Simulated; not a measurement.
Relaxation of a periodic cell of 17 atoms, CuSi₈C₈ (host SiC, host structure P6_3mc, interstitial Cu), cell charge +1, to a largest force component of 0.03 eV/Å in at most 60 steps.

Computed with an electronic-structure code, DFT PBE, scalar-relativistic, plane waves, PAW. Settings: PAW set soft_1, cutoff 420 eV, k mesh 2x3x3, gaussian smearing 0.05 eV, no spin polarisation.

```xyz
17
Lattice="-3.0735 -5.3235 0.0000 4.6103 -2.6617 0.0000 0.0000 0.0000 5.0452" Properties=species:S:1:pos:R:3
Si 0.000 -3.549 2.521
Si 1.537 -4.436 5.043
C 0.000 -3.549 4.417
C 1.537 -4.436 1.894
Si 3.074 -3.549 2.521
Si 0.000 -1.774 5.043
C 3.074 -3.549 4.417
C 0.000 -1.774 1.894
Si 1.537 -0.887 2.521
Si 3.074 -1.774 5.043
C 1.537 -0.887 4.417
C 3.074 -1.774 1.894
Si 1.537 -6.211 2.521
Si -1.537 -4.436 5.043
C 1.537 -6.211 4.417
C -1.537 -4.436 1.894
Cu 0.736 -3.116 1.014
```

Where does it end, and by what steps?

The forces met the threshold. The force dipped under the threshold on the way, but the program's further checks kept it going. Limits of this set-up: a small cell, in which the defect meets its images, charged cell in a uniform background, uncorrected. After 7 steps the energy has fallen by 6.175 eV; Cu17 moved furthest, 0.89 Å. The start is strongly strained (largest force component 13 eV/Å). Joined: C12–Cu17 (2.83 → 1.96 Å).

| step | energy less start (eV) | largest force component (eV/Å) | accepted |
| --- | --- | --- | --- |
| 0 | 0.0000 | 13.253 | yes |
| 1 | -3.9101 | 4.668 | yes |
| 2 | -5.1475 | 1.928 | yes |
| 3 | -5.5672 | 1.269 | yes |
| 4 | -5.9039 | 0.781 | yes |
| 5 | -6.1381 | 0.254 | yes |
| 6 | -6.1750 | 0.028 | yes |
| 7 | -6.1750 | 0.028 | yes |

```xyz
17
Lattice="-3.0735 -5.3235 0.0000 4.6103 -2.6617 0.0000 0.0000 0.0000 5.0452" Properties=species:S:1:pos:R:3
Si -0.117 -3.623 2.566
Si 1.479 -4.548 4.967
C -0.060 -3.580 4.419
C 1.487 -4.525 1.898
Si 3.074 -3.604 2.557
Si -0.119 -1.758 4.976
C 2.990 -3.555 4.399
C -0.081 -1.780 1.907
Si 1.496 -0.829 2.565
Si 3.093 -1.750 4.968
C 1.489 -0.899 4.418
C 3.077 -1.770 1.897
Si 1.508 -6.250 2.489
Si -1.570 -4.470 5.047
C 1.536 -6.265 4.359
C -1.594 -4.456 1.867
Cu 1.489 -2.690 1.214
```

Time of the run: 67 s on 1 thread of Arm Neoverse V2, with other jobs on the host, peak memory 0.39 GiB.
